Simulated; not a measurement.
# CH₃O₃Re: geometry and vibrations

Aim: relax CH₃O₃Re from a cheap starting geometry, then compute its harmonic vibrations to see whether it is a minimum and to get the zero-point energy and entropy.

The runs use an electronic-structure code, Gaussian basis; RKS PBE0-D4/def2-TZVP.

Levels to be run: relaxation at PBE0-D4/def2-TZVP; harmonic vibrations at the same level.

1 further run of the same task is left out (set aside as unsound or not needed).

### 1 The system as given

SMILES `[CH3][Re](=[O])(=[O])=[O]`, 8 atoms, charge 0, spin multiplicity 1.

Atoms are counted from 1 here; the program's logs count them from 0.

Bond lengths: C1–Re2 2.191 Å, C1–H6 1.091 Å, C1–H7 1.091 Å, C1–H8 1.091 Å, Re2–O3 1.653 Å, Re2–O4 1.653 Å, Re2–O5 1.653 Å. Angles: Re2–C1–H6 109.2°, Re2–C1–H7 109.0°, Re2–C1–H8 109.0°, H6–C1–H7 109.9°, H6–C1–H8 109.9°, H7–C1–H8 109.9°, C1–Re2–O3 95.4°, C1–Re2–O4 95.6°, C1–Re2–O5 95.4°, O3–Re2–O4 119.1°, O3–Re2–O5 119.1°, O4–Re2–O5 119.0°.

As a file:

```xyz
8

C    -0.8101   -0.0875    0.6163
Re    0.9277    0.0992   -0.7057
O     1.8959   -0.9192    0.1644
O     0.1666   -0.4742   -2.0564
O     1.0972    1.7325   -0.5123
H    -1.1217   -1.1323    0.6538
H    -0.5344    0.2535    1.6148
H    -1.6212    0.5280    0.2250
```

The start is a GFN2-xTB geometry. Re takes the def2 core potential; no spin-orbit term is included.

### 2 Relaxation at PBE0-D4/def2-TZVP

in.yaml reads:

```yaml
crystal:
  periodic: [false, false, false]
  atoms:
    - {symbol: C, position_ang: [-0.810130, -0.087490, 0.616320]}
    - {symbol: Re, position_ang: [0.927690, 0.099170, -0.705680]}
    - {symbol: O, position_ang: [1.895910, -0.919170, 0.164380]}
    - {symbol: O, position_ang: [0.166550, -0.474210, -2.056370]}
    - {symbol: O, position_ang: [1.097160, 1.732520, -0.512270]}
    - {symbol: H, position_ang: [-1.121660, -1.132270, 0.653790]}
    - {symbol: H, position_ang: [-0.534360, 0.253490, 1.614840]}
    - {symbol: H, position_ang: [-1.621160, 0.527950, 0.225000]}
basis:
  gaussian: {orbitals: def2-TZVP}
hamiltonian: {xc: pbe0, dispersion: d4}
relax: {f_tol: 0.005, max_steps: 150}
```

Started as:

```bash
dft run in.yaml --threads 2 --pin off --events-out ev --progress --plain --max-ram 22528MiB --backend cuda --devices 0, --max-vram 18GiB
```

The runs that follow: Harmonic vibrations.

Q: Predict the results of all the runs planned. Wanted: point group; shift from the start; total energy; dispersion term; dipole moment; lowest, highest wavenumber; zero-point energy.

The runs gave:

| quantity | value |
| --- | --- |
| point group | C3v |
| steps | 6 |
| shift from the start (rms) | 0.110 Å |
| total energy | -9355.6758 eV |
| dispersion term | -158 meV |
| dipole moment | 3.16 D |
| lowest, highest wavenumber | 168, 3159 cm⁻¹ |
| zero-point energy | 120.8 kJ/mol |
| entropy at 298.15 K | 328.1 J/(mol K) |

In words: The atoms moved 0.11 Å (rms) from the start; the bond that changed most is C1–Re2, from 2.191 to 2.074 Å. No mode is imaginary: a true minimum at this level. The stiffest mode, 3159 cm⁻¹, is a C–H stretch. Harmonic hybrid wavenumbers usually lie a few per cent above measured fundamentals. The largest Mulliken charge, +1.42 e, sits on Re2.

**Sources of the measured values.**

These values describe the free molecule in the gas phase, mostly as the ¹⁸⁷Re isotopologue.

The antisymmetric Re=O stretch (E) has its band origin at 975.9667 ± 0.0003 cm⁻¹, from a combined fit to microwave, FTIR and CO₂-laser data [1]. A jet-cooled quantum cascade laser spectrum centres the band contour at 976.0 cm⁻¹ [3]. The symmetric stretch (A₁) lies near 1004 cm⁻¹ in room-temperature vapour, a centre given for both rhenium isotopologues together [3].

The ground-state rotational constant B is 3466.9648 ± 0.0004 MHz, from microwave spectroscopy in a neon jet [1]. It falls by 3.53 MHz when the antisymmetric stretch is excited [1]. Microwave spectra cannot determine A for this C₃ᵥ molecule; the combined fit gives 3854.0 ± 1.3 MHz in one of two equivalent parameter sets, the other holding A fixed [1]. A is therefore a weaker test of a computed structure than B.

Harmonic frequencies should lie somewhat above the measured fundamentals, and the equilibrium B differs slightly from the ground-state constant through zero-point motion.

The ground-state quadrupole coupling eQq of ¹⁸⁷Re is 716.540 ± 0.002 MHz in one study [1] and 716.573 ± 0.003 MHz in another [3], a difference negligible for electronic-structure work. For ¹⁸⁵Re it is 757.182 ± 0.002 MHz [1]; the isotopic contrast reflects the nuclear moments, not the electronic field gradient. Converting a computed gradient to eQq brings in the uncertainty of the nuclear moment, which far exceeds the spectroscopic one.

With the antisymmetric stretch excited, the ¹⁸⁷Re coupling is 694.78 ± 0.04 MHz in the combined fit [1], 716 ± 3 MHz from partially resolved hyperfine structure in buffer-gas-cooled molecules [2], and 705 ± 44 MHz from CO₂-laser spectra [3]. The later studies conclude that the coupling barely changes with vibration [2][3], which makes the first value doubtful.

Sources

[1] "High resolution spectroscopy of methyltrioxorhenium: towards the observation of parity violation in chiral molecules" (2010, arXiv:1011.0518)
[2] "High-resolution mid-infrared spectroscopy of buffer-gas-cooled methyltrioxorhenium molecules" (2016, arXiv:1607.08741)
[3] "Characterising molecules for fundamental physics: an accurate spectroscopic model of methyltrioxorhenium derived from new infrared and millimetre-wave measurements" (2016, arXiv:1611.01952)

“Ceramic Methyltrioxorhenium”, 2006, arxiv:physics/0604046 quotes, for molecules in a matrix of CH3O3Re at 14 K: vibrational band 565 cm⁻¹; vibrational band 970.3 cm⁻¹; vibrational band 1000.7 cm⁻¹.
